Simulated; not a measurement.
# BeS: a trial structure relaxed, part 3 of 4

Where does this trial cell of BeS go when cell and atoms are let free?

DFT PBE, scalar-relativistic, plane waves, PAW. Earlier steps stand in the parts before.

## 4. Final relaxation

The end of the coarse run is made exact in the group found at a tolerance of 0.06 Å and reduced to its primitive cell.

input.yaml reads:

```yaml
crystal:
  lattice:
    - [6.4282941881, 0.0, 0.0]
    - [0.0, 6.4282941881, 0.0]
    - [0.0, 0.0, 5.8152064593]
  atoms:
    - { symbol: Be, position: [0.8051543414, 0.4513514921, 0.3374878102] }
    - { symbol: Be, position: [0.1948456586, 0.5486485079, 0.3374878102] }
    - { symbol: Be, position: [0.3051543414, 0.0486485079, 0.1625121898] }
    - { symbol: Be, position: [0.6948456586, 0.9513514921, 0.1625121898] }
    - { symbol: Be, position: [0.9513514921, 0.3051543414, 0.8374878102] }
    - { symbol: Be, position: [0.5486485079, 0.8051543414, 0.6625121898] }
    - { symbol: Be, position: [0.4513514921, 0.1948456586, 0.6625121898] }
    - { symbol: Be, position: [0.0486485079, 0.6948456586, 0.8374878102] }
    - { symbol: S, position: [0.4346838595, 0.7771122274, 0.3169265518] }
    - { symbol: S, position: [0.0653161405, 0.2771122274, 0.1830734482] }
    - { symbol: S, position: [0.9346838595, 0.7228877726, 0.1830734482] }
    - { symbol: S, position: [0.5653161405, 0.2228877726, 0.3169265518] }
    - { symbol: S, position: [0.2771122274, 0.9346838595, 0.8169265518] }
    - { symbol: S, position: [0.7228877726, 0.0653161405, 0.8169265518] }
    - { symbol: S, position: [0.7771122274, 0.5653161405, 0.6830734482] }
    - { symbol: S, position: [0.2228877726, 0.4346838595, 0.6830734482] }
basis:
  ecutwfc: 420
kpoints:
  mp_grid: { grid: [4, 4, 6] }
hamiltonian:
  xc: pbe
scf:
  occupations: { method: gaussian, width: 0.02 }
output:
  forces: true
  stress: true
  eigenvalues: true
  write_density: true
  write_potential: true
  elf: true
  volumetric_format: npy
relax:
  adjacent_minimum: "off"
  f_tol: 0.01
  max_steps: 80
  cell: { stress_tol: 0.05 }
```

On the command line:

```bash
> dft run input.yaml --threads 1 --pin off --max-ram 2560MiB --backend cpu --events-out ev --progress --plain --runs-dir out
```

Standard output:

```text
Warning: RAYON_NUM_THREADS=1 ignored (pool sized by the plan → 1); use --threads N
Engine: dft, aarch64-unknown-linux-gnu
Pseudopotentials: kind: paw
Pseudopotential: Be, paw, valence charge 2, recommended cutoff 420 eV (normal), Be.paw
Pseudopotential: S, paw, valence charge 6, recommended cutoff 420 eV (normal), S.paw
Functional definition: PBE
  parameter kappa = 0.804
  parameter beta = 0.06672455060314922
  exchange = pbe_x(kappa = kappa, mu = beta*pi^2/3)
  correlation = pbe_c(beta = beta)
Crystal: 16 atoms, lattice volume = 240.302 Å³
Basis set: ecut = 420 eV, 4679 PW (Γ), exchange–correlation on 90×90×80 points (8 copies of the dense FFT grid, shifted against one another)
Bands: 48, of which v1, the nominal top of the filled ones, is band 32 counted from 1 (31 counted from 0)
Symmetry: 8 space group operations
Space group: P-421c (ITA 114), of the structure as read, at distance tolerance 6.2e-5 Å
k-points: 24 of 96 (time reversal used)
Non-local potential: Be, projectors of the file, l = 0: 2, l = 1: 2, l = 2: 1
Non-local potential: S, projectors of the file, l = 0: 2, l = 1: 2, l = 2: 2
PAW form: soft (Blöchl's): semilocal exchange-correlation on the pseudo side does not see the compensation charge
PAW one-centre angular grid: Be, 110 points (default); XC on 64 Gauss nodes
PAW one-centre angular grid: S, 110 points (default); XC on 64 Gauss nodes
Initial density: superposition of atomic densities (neutral atoms: chi_scale 0, normalization atom), corrected by the library's trained network
Initial wavefunctions: pseudopotential atomic-orbital guess
Functional: x = pbe(κ = 0.804, μ = 0.2195149727645171), c = pbe(β = 0.06672455060314922)
SCF iter   1: F=—  HF=-7969.397992 eV  |F-HF|=—  |Δ(HF+E_count)|=         —  Δρ=2.42e-3  dr2=1.63e-2  ethr=1.77e-3  ⟨swp⟩=9.0  Hψ=6451  notcnv=0  defer=54
preconditioner: auto → Resta (q_TF=auto, 2.188 Å⁻¹)  ε∞=4.4  [insulator: Δε(μ)=2.276 eV  Ē_g=10.406 eV  σ=0.020 eV  W_gap=1.00  n_scr=40 (ndim 8)  ℏωp=19.2 eV  f_vac=0.010  D(μ)=0.00/eV (n_scr^D=0)  ε∞_Penn≈4.4]
SCF iter   2: F=—  HF=-7969.394244 eV  |F-HF|=—  |Δ(HF+E_count)|=   3.75e-3  Δρ=1.22e-3  dr2=3.28e-3  ethr=2.55e-5  ⟨swp⟩=2.3  Hψ=2012  notcnv=0  defer=247
SCF iter   3: F=—  HF=-7969.394822 eV  |F-HF|=—  |Δ(HF+E_count)|=   5.79e-4  Δρ=2.42e-4  dr2=1.29e-4  ethr=5.12e-6  ⟨swp⟩=2.2  Hψ=1502  notcnv=0  defer=247
SCF iter   4: F=—  HF=-7969.394896 eV  |F-HF|=—  |Δ(HF+E_count)|=   7.40e-5  Δρ=4.49e-5  dr2=4.34e-6  ethr=2.01e-7  ⟨swp⟩=2.5  Hψ=1696  notcnv=0  defer=247
SCF iter   5: F=—  HF=-7969.394655 eV  |F-HF|=—  |Δ(HF+E_count)|=   2.41e-4  Δρ=1.17e-5  dr2=2.86e-7  ethr=6.78e-9  ⟨swp⟩=2.0  Hψ=1577  notcnv=0  defer=247
SCF iter   6: F=-7969.394656 eV  HF=-7969.394656 eV  |F-HF|=1.13e-8  |Δ(HF+E_count)|=   3.92e-7  Δρ=1.70e-6  dr2=5.12e-9  ethr=1.56e-10  ⟨swp⟩=16.2  Hψ=8959  notcnv=0
SCF 1 converged in 6 iterations: F = -7969.394656 eV  dr2 = 5.12e-9
relax step   1: F+E_penalty+E_count = -7969.39465589 eV  Δ(F+E_penalty+E_count) = +0.000e0 eV  max|allowed force component| = 8.869e-3 eV/Å  Δτ_max = 0.0000 Å  P = +0.187 GPa  Ω = 240.302 Å³  (6 SCF iters, dr2 threshold 1.00e-7 eV, accepted)
Crystal: 16 atoms, lattice volume = 240.628 Å³
Initial density: handed on by an earlier stage of this run
Initial wavefunctions: those handed on with the density
iter 1 solved again at ethr=8.65e-8 eV; its pass at ethr=3.10e-3 eV (dr2=5.54e-5 eV) is discarded
SCF iter   1: F=—  HF=-7969.395169 eV  |F-HF|=—  |Δ(HF+E_count)|=         —  Δρ=1.63e-4  dr2=5.97e-5  ethr=8.65e-8  ⟨swp⟩=3.2  Hψ=4856  notcnv=0
preconditioner: auto → Resta (q_TF=auto, 2.188 Å⁻¹)  ε∞=4.4  [insulator: Δε(μ)=2.284 eV  Ē_g=10.403 eV  σ=0.020 eV  W_gap=1.00  n_scr=40 (ndim 8)  ℏωp=19.2 eV  f_vac=0.010  D(μ)=0.00/eV (n_scr^D=0)  ε∞_Penn≈4.4]
SCF iter   2: F=—  HF=-7969.394973 eV  |F-HF|=—  |Δ(HF+E_count)|=   1.96e-4  Δρ=8.97e-5  dr2=1.95e-5  ethr=8.65e-8  ⟨swp⟩=1.0  Hψ=1152  notcnv=0
SCF iter   3: F=—  HF=-7969.394970 eV  |F-HF|=—  |Δ(HF+E_count)|=   2.79e-6  Δρ=1.15e-5  dr2=4.35e-7  ethr=3.05e-8  ⟨swp⟩=2.0  Hψ=1919  notcnv=0
SCF iter   4: F=-7969.394970 eV  HF=-7969.394970 eV  |F-HF|=4.77e-8  |Δ(HF+E_count)|=   2.44e-7  Δρ=3.14e-6  dr2=4.29e-8  ethr=2.15e-10  ⟨swp⟩=11.9  Hψ=7835  notcnv=0
SCF 2 converged in 4 iterations: F = -7969.394970 eV  dr2 = 4.29e-8
relax step   2: F+E_penalty+E_count = -7969.39497032 eV  Δ(F+E_penalty+E_count) = -3.144e-4 eV  max|allowed force component| = 8.341e-3 eV/Å  Δτ_max = 0.0015 Å  P = +0.054 GPa  Ω = 240.628 Å³  energy of the carried Pulay correction = -2.299e-5 eV  (4 SCF iters, dr2 threshold 1.38e-7 eV, accepted)
Crystal: 16 atoms, lattice volume = 240.771 Å³
Basis set: ecut = 420 eV, 4711 PW (Γ), exchange–correlation on 90×90×80 points (8 copies of the dense FFT grid, shifted against one another)
iter 1 solved again at ethr=2.01e-8 eV; its pass at ethr=3.10e-3 eV (dr2=1.29e-5 eV) is discarded
SCF iter   1: F=—  HF=-7969.395231 eV  |F-HF|=—  |Δ(HF+E_count)|=         —  Δρ=7.08e-5  dr2=1.34e-5  ethr=2.01e-8  ⟨swp⟩=3.1  Hψ=4679  notcnv=0
preconditioner: auto → Resta (q_TF=auto, 2.188 Å⁻¹)  ε∞=4.4  [insulator: Δε(μ)=2.287 eV  Ē_g=10.400 eV  σ=0.020 eV  W_gap=1.00  n_scr=40 (ndim 8)  ℏωp=19.1 eV  f_vac=0.010  D(μ)=0.00/eV (n_scr^D=0)  ε∞_Penn≈4.4]
SCF iter   2: F=—  HF=-7969.395038 eV  |F-HF|=—  |Δ(HF+E_count)|=   1.94e-4  Δρ=3.92e-5  dr2=4.06e-6  ethr=2.01e-8  ⟨swp⟩=1.0  Hψ=1176  notcnv=0
SCF iter   3: F=—  HF=-7969.395037 eV  |F-HF|=—  |Δ(HF+E_count)|=   5.94e-7  Δρ=5.14e-6  dr2=8.87e-8  ethr=6.35e-9  ⟨swp⟩=2.1  Hψ=1914  notcnv=0
SCF iter   4: F=-7969.395037 eV  HF=-7969.395037 eV  |F-HF|=9.86e-9  |Δ(HF+E_count)|=   4.40e-8  Δρ=1.60e-6  dr2=1.01e-8  ethr=4.47e-11  ⟨swp⟩=10.6  Hψ=6870  notcnv=0
SCF 3 converged in 4 iterations: F = -7969.395037 eV  dr2 = 1.01e-8
relax step   3: F+E_penalty+E_count = -7969.39503728 eV  Δ(F+E_penalty+E_count) = -6.696e-5 eV  max|allowed force component| = 3.031e-3 eV/Å  Δτ_max = 0.0007 Å  P = +0.004 GPa  Ω = 240.771 Å³  energy of the carried Pulay correction = -3.286e-5 eV  (4 SCF iters, dr2 threshold 2.86e-8 eV, accepted)
Initial wavefunctions: pseudopotential atomic-orbital guess (no wavefunctions were taken with the density)
iter 1 solved again at ethr=1.39e-6 eV; its pass at ethr=3.10e-3 eV (dr2=8.90e-4 eV) is discarded
SCF iter   1: F=—  HF=-7969.395310 eV  |F-HF|=—  |Δ(HF+E_count)|=         —  Δρ=2.97e-6  dr2=1.50e-8  ethr=1.39e-6  ⟨swp⟩=4.8  Hψ=9507  notcnv=0
eigensolver tolerance schedule: the retry pair's looser diagonalisation over-reported the residual by 59329.28 of it (diagonalisation noise at an unbounded share of the residual, at the tolerance the schedule requests for it); recorded, not acted on — ethr = c·dr2/N_el stays at c = 1.0e-1
preconditioner: auto → Resta (q_TF=auto, 2.188 Å⁻¹)  ε∞=4.4  [insulator: Δε(μ)=2.286 eV  Ē_g=10.400 eV  σ=0.020 eV  W_gap=1.00  n_scr=40 (ndim 8)  ℏωp=19.1 eV  f_vac=0.010  D(μ)=0.00/eV (n_scr^D=0)  ε∞_Penn≈4.4]
SCF iter   2: F=—  HF=-7969.395065 eV  |F-HF|=—  |Δ(HF+E_count)|=   2.45e-4  Δρ=1.63e-6  dr2=6.02e-9  ethr=2.34e-11  ⟨swp⟩=3.5  Hψ=2806  notcnv=0
SCF iter   3: F=—  HF=-7969.395065 eV  |F-HF|=—  |Δ(HF+E_count)|=   1.89e-8  Δρ=8.88e-7  dr2=2.62e-9  ethr=9.40e-12  ⟨swp⟩=1.2  Hψ=1145  notcnv=0
SCF iter   4: F=-7969.395065 eV  HF=-7969.395065 eV  |F-HF|=4.60e-10  |Δ(HF+E_count)|=   6.30e-9  Δρ=2.77e-7  dr2=9.55e-11  ethr=1.00e-12  ⟨swp⟩=7.3  Hψ=6708  notcnv=0
SCF 4 converged in 4 iterations: F = -7969.395065 eV  dr2 = 9.55e-11
relax step   4: F+E_penalty+E_count = -7969.39506462 eV  Δ(F+E_penalty+E_count) = -2.734e-5 eV  max|allowed force component| = 3.036e-3 eV/Å  Δτ_max = 0.0000 Å  P = +0.005 GPa  Ω = 240.771 Å³  stress off target by 5.07e-3 GPa  SCF on the basis re-selected at this cell (its energy is not comparable with the rows above)  (4 SCF iters)
basis re-selected at this cell: Δ(F+E_penalty+E_count) = -2.734e-5 eV, ΔP = +0.000 GPa vs the last step (what re-selecting the basis moved, of the pressure what is left beyond the Pulay correction that the steps carried, after the strain that the cell walked since its last selection, with what the two solves' SCF thresholds leave and, on support functions, any second-order correction that the steps lacked; it is no measure of the basis error at this ecutwfc). This SCF's stress stands 5.07e-3 GPa from its target on what of the cell is left free (relax.cell.stress_tol is 5.00e-2 GPa) and its largest allowed force component is 3.04e-3 eV/Å (relax.f_tol is 1.00e-2 eV/Å): within both
SCF converged after 4 iterations
Free energy (F): -7969.395065 eV
Harris-Foulkes:  -7969.395065 eV  (|F-HF|=4.60e-10)
Internal energy: -7969.395065 eV  (E = F + TS)
E sigma→0 (E₀):  -7969.395065 eV
Fermi energy:    6.104887 eV
--- Per-component energies (eV) ---
  E_band       = -10.058531
  E_kinetic    = 1016.636530
  E_local      = -1076.683995  (includes V_loc(G=0)·N_el)
  E_nonlocal   = 261.656484
  E_hartree    = 352.176566
  E_xc         = -934.382245
  E_vxc        = -865.447186  (∫ρ·V_xc dr)
  E_paw        = -5278.511257  (= ΣΔE_a)
  E_vpaw       = -50.573641  (= ΣTr[D̂ρ^β])
  E_aug_tail   = 0.000010  (compensation charges beyond the density's cutoff)
  E_ewald      = -2310.287159
  E_smearing   = -0.000000  (= −TS)
  E_closure    = -0.000000  (closes the sum)
  Σ components = -7969.395065   (vs F -7969.395065, Δ=0.00e0)
--- Forces (eV/Å), atoms counted from 1 ---
  atom   1  Be     0.00140629    -0.00108778    -0.00055558
  atom   2  Be    -0.00140629     0.00108778    -0.00055558
  atom   3  Be     0.00140629     0.00108778     0.00055558
  atom   4  Be    -0.00140629    -0.00108778     0.00055558
  atom   5  Be    -0.00108778     0.00140629    -0.00055558
  atom   6  Be     0.00108778     0.00140629     0.00055558
  atom   7  Be    -0.00108778    -0.00140629     0.00055558
  atom   8  Be     0.00108778    -0.00140629    -0.00055558
  atom   9  S      0.00303642    -0.00107828    -0.00052700
  atom  10  S     -0.00303642    -0.00107828     0.00052700
  atom  11  S      0.00303642     0.00107828     0.00052700
  atom  12  S     -0.00303642     0.00107828    -0.00052700
  atom  13  S     -0.00107828     0.00303642    -0.00052700
  atom  14  S      0.00107828    -0.00303642    -0.00052700
  atom  15  S     -0.00107828    -0.00303642     0.00052700
  atom  16  S      0.00107828     0.00303642     0.00052700
  max |Σ_I F_I| component: 7.81e-18 eV/Å
--- Stress (GPa, compression-positive) ---
        0.005068       0.000000       0.000000
        0.000000       0.005068      -0.000000
        0.000000      -0.000000       0.003792
  P = ⅓ Tr σ = 0.0046 GPa (0.046 kbar)
--- Band table (eV; the first three rows and the last of 24) ---
  k-point 0: bands = ["-8.8649", "-7.5963", "-7.1956", "-7.1573", "-7.1573", "-7.1328", "-6.0645", "-6.0645", "-1.1579", "-0.7857", "-0.5127", "0.0181", "0.0181", "0.3522", "0.3844", "1.3134", "1.3669", "1.3669", "1.4566", "1.6959", "2.7700", "2.7700", "3.2967", "3.6463", "3.6463", "4.3419", "4.3419", "4.4007", "4.5375", "4.5998", "4.5998", "4.8652", "7.2480", "8.7197", "9.3949", "9.4086", "9.4086", "9.8280", "9.8914", "10.5356", "10.5861", "10.5861", "10.7421", "11.3585", "11.7574", "11.8522", "11.8522", "12.2382"]
  k-point 1: bands = ["-8.7934", "-7.5490", "-7.4701", "-7.1246", "-7.1246", "-7.0331", "-6.1106", "-6.1106", "-1.1047", "-0.7757", "-0.4555", "-0.0942", "-0.0942", "0.2471", "0.8407", "1.1266", "1.3382", "1.6227", "1.6227", "1.7529", "2.6031", "2.6031", "3.3331", "3.8734", "3.8734", "4.0492", "4.2613", "4.2613", "4.4661", "4.6027", "4.6027", "4.9617", "7.4583", "8.9476", "9.1370", "9.4258", "9.4258", "9.7560", "10.0528", "10.3140", "10.3140", "10.3418", "10.4153", "11.4032", "11.4673", "11.6920", "11.6920", "12.2574"]
  k-point 2: bands = ["-8.5856", "-7.8669", "-7.4186", "-7.0840", "-7.0490", "-7.0490", "-6.2129", "-6.2129", "-1.0144", "-0.8037", "-0.2530", "-0.2482", "-0.2482", "0.5497", "0.6531", "1.1653", "1.4566", "1.9448", "1.9448", "2.0558", "2.6244", "2.6244", "2.8635", "3.4451", "3.9436", "3.9436", "4.2490", "4.2490", "4.6065", "4.6065", "4.6089", "4.9099", "8.0518", "8.7855", "9.2731", "9.2883", "9.2883", "9.7117", "9.9738", "10.0820", "10.2115", "10.2115", "10.2864", "10.9459", "11.3330", "11.3330", "11.9419", "11.9687"]
  k-point 23: bands = ["-7.6621", "-7.6621", "-7.6621", "-7.6621", "-7.2555", "-7.2555", "-6.4977", "-6.4977", "0.1589", "0.1589", "0.1589", "0.1589", "0.6144", "0.6144", "1.0815", "1.0815", "1.6308", "1.6308", "1.6308", "1.6308", "2.4496", "2.4496", "2.8551", "2.8551", "3.6285", "3.6285", "3.6554", "3.6554", "3.6554", "3.6554", "4.5273", "4.5273", "9.1023", "9.1023", "9.1023", "9.1023", "9.2087", "9.2087", "9.7728", "9.7728", "10.5065", "10.5065", "10.9481", "10.9481", "10.9481", "10.9481", "12.2131", "12.2131"]
--- Relaxed structure (3 steps of the walk, 3 accepted, 1 SCFs on fresh bases) ---
  F+E_penalty+E_count = -7969.39506462 eV   max|allowed force component| = 3.036e-3 eV/Å   (the final SCF, on the basis selected at the relaxed cell)
  cell:  # Å, volume = 240.7713 Å³
    - [6.435011947230672, 0.0, 0.0]
    - [0.0, 6.435011947230672, 1.4935231232499244e-34]
    - [0.0, 1.3510808714253827e-34, 5.8144142023344]
  atoms:
    - { symbol: Be, position: [0.8052605523947421, 0.45119063663948455, 0.3374579229856556] }
    - { symbol: Be, position: [0.19473944760525794, 0.5488093633605153, 0.3374579229856556] }
    - { symbol: Be, position: [0.3052605523947421, 0.048809363360515404, 0.16254207701434442] }
    - { symbol: Be, position: [0.6947394476052581, 0.9511906366394847, 0.16254207701434442] }
    - { symbol: Be, position: [0.9511906366394847, 0.3052605523947421, 0.8374579229856556] }
    - { symbol: Be, position: [0.5488093633605153, 0.8052605523947421, 0.6625420770143444] }
    - { symbol: Be, position: [0.45119063663948455, 0.19473944760525794, 0.6625420770143444] }
    - { symbol: Be, position: [0.048809363360515404, 0.6947394476052581, 0.8374579229856556] }
    - { symbol: S, position: [0.43457521022102497, 0.7771365029500176, 0.3167790095667271] }
    - { symbol: S, position: [0.06542478977897509, 0.2771365029500176, 0.18322099043327286] }
    - { symbol: S, position: [0.934575210221025, 0.7228634970499824, 0.18322099043327286] }
    - { symbol: S, position: [0.565424789778975, 0.2228634970499824, 0.3167790095667271] }
    - { symbol: S, position: [0.2771365029500176, 0.934575210221025, 0.816779009566727] }
    - { symbol: S, position: [0.7228634970499824, 0.06542478977897509, 0.816779009566727] }
    - { symbol: S, position: [0.7771365029500176, 0.565424789778975, 0.6832209904332729] }
    - { symbol: S, position: [0.2228634970499824, 0.43457521022102497, 0.6832209904332729] }
```

Run time: 1.8 min. Hardware: 1 thread of Arm Neoverse V1, shared host; peak memory 0.52 GiB.

The steps of the relaxation:

| step | energy from step 1 (eV/cell) | largest force component (eV/Å) | pressure (GPa) | volume (Å³) |
| --- | --- | --- | --- | --- |
| 1 | 0.0000 | 0.0089 | 0.19 | 240.30 |
| 2 | -0.0003 | 0.0083 | 0.05 | 240.63 |
| 3 | -0.0004 | 0.0030 | 0.00 | 240.77 |
| 4 | -0.0004 | 0.0030 | 0.00 | 240.77 |

Step 1 is the start. Step 4 repeats the geometry before it on a plane-wave basis chosen anew for that cell, so its energy need not be comparable with the rows above.

|  | before | after | change |
| --- | --- | --- | --- |
| a (Å) | 6.428 | 6.435 | +0.1 % |
| b (Å) | 6.428 | 6.435 | +0.1 % |
| c (Å) | 5.815 | 5.814 | 0.0 % |
| volume (Å³/atom) | 15.02 | 15.05 | +0.2 % |
| shortest distance (Å) | 2.132 | 2.134 | +0.1 % |
| space group (0.01 Å) | P-42_1c | P-42_1c | same |

The run keeps the 8 symmetry operations of the start, so it could not have lowered the symmetry.

Density in a lattice plane of the grid's cell (edges 6.44 and 6.44 Å, at 0.163 of the third edge), which holds Be and S.

Values in e/Å³, 12 rows by 12 columns:
```
0.17 0.08 0.07 0.15 0.30 0.34 0.28 0.23 0.11 0.19 0.29 0.27
0.73 0.26 0.09 0.13 0.34 0.56 0.50 0.29 0.18 0.32 0.73 0.99
1.06 0.54 0.13 0.12 0.32 0.58 0.51 0.23 0.12 0.32 1.04 0.54
1.09 0.52 0.15 0.11 0.20 0.30 0.24 0.11 0.07 0.25 0.96 0.97
0.50 0.25 0.12 0.09 0.09 0.10 0.07 0.04 0.05 0.16 0.46 0.70
0.20 0.21 0.18 0.10 0.05 0.03 0.03 0.03 0.05 0.10 0.18 0.21
0.50 0.70 0.46 0.16 0.05 0.04 0.07 0.10 0.09 0.09 0.12 0.25
1.09 0.97 0.96 0.25 0.07 0.11 0.24 0.30 0.20 0.11 0.15 0.52
1.06 0.54 1.04 0.32 0.12 0.23 0.51 0.58 0.32 0.12 0.13 0.54
0.73 0.99 0.73 0.32 0.18 0.29 0.50 0.56 0.34 0.13 0.09 0.26
0.17 0.27 0.29 0.19 0.11 0.23 0.28 0.34 0.30 0.15 0.07 0.08
0.06 0.07 0.11 0.13 0.17 0.20 0.17 0.20 0.17 0.13 0.11 0.07
```
Columns run along the first of these edges and rows up along the second, over one cell in 12 and 12 even steps from the bottom left corner. Atoms in the plane (fractional): Be at (0.31, 0.05), Be at (0.69, 0.95), S at (0.07, 0.28), S at (0.93, 0.72).

ELF in the same plane.

Ten even steps from '0' (0.00) to '9' (0.91):
```
210011124554432000025654
742001256777776200379988
885200257888898522799999
898410246789998523799977
698620147889997413798511
588631257889986213688501
788631247888863103799865
765421235676531003799998
422221122332100002688875
123454311000000011345432
457888620000123322112222
789999730013567653212456
756899730136888874213688
510588631268998875213688
611589731479998874102689
877999732589998764201489
899999722589888875200258
788997300267777765210024
245652000023445542111001
001110000122222100001110
```
Columns run along the first of these edges and rows up along the second, over one cell in 24 and 20 even steps from the bottom left corner. Atoms in the plane (fractional): Be at (0.31, 0.05), Be at (0.69, 0.95), S at (0.07, 0.28), S at (0.93, 0.72).

Both are smooth fields of the valence electrons: close to the nuclei they are not physical.

Outside the cores ELF peaks at 0.93 on the S–Be line, 0.9 Å from S; 0.92 on the Be–S line, 1.1 Å from Be; 0.91 beside S, off the lines to its neighbours, 0.9 Å from S.

(Continued in part 4 of 4.)
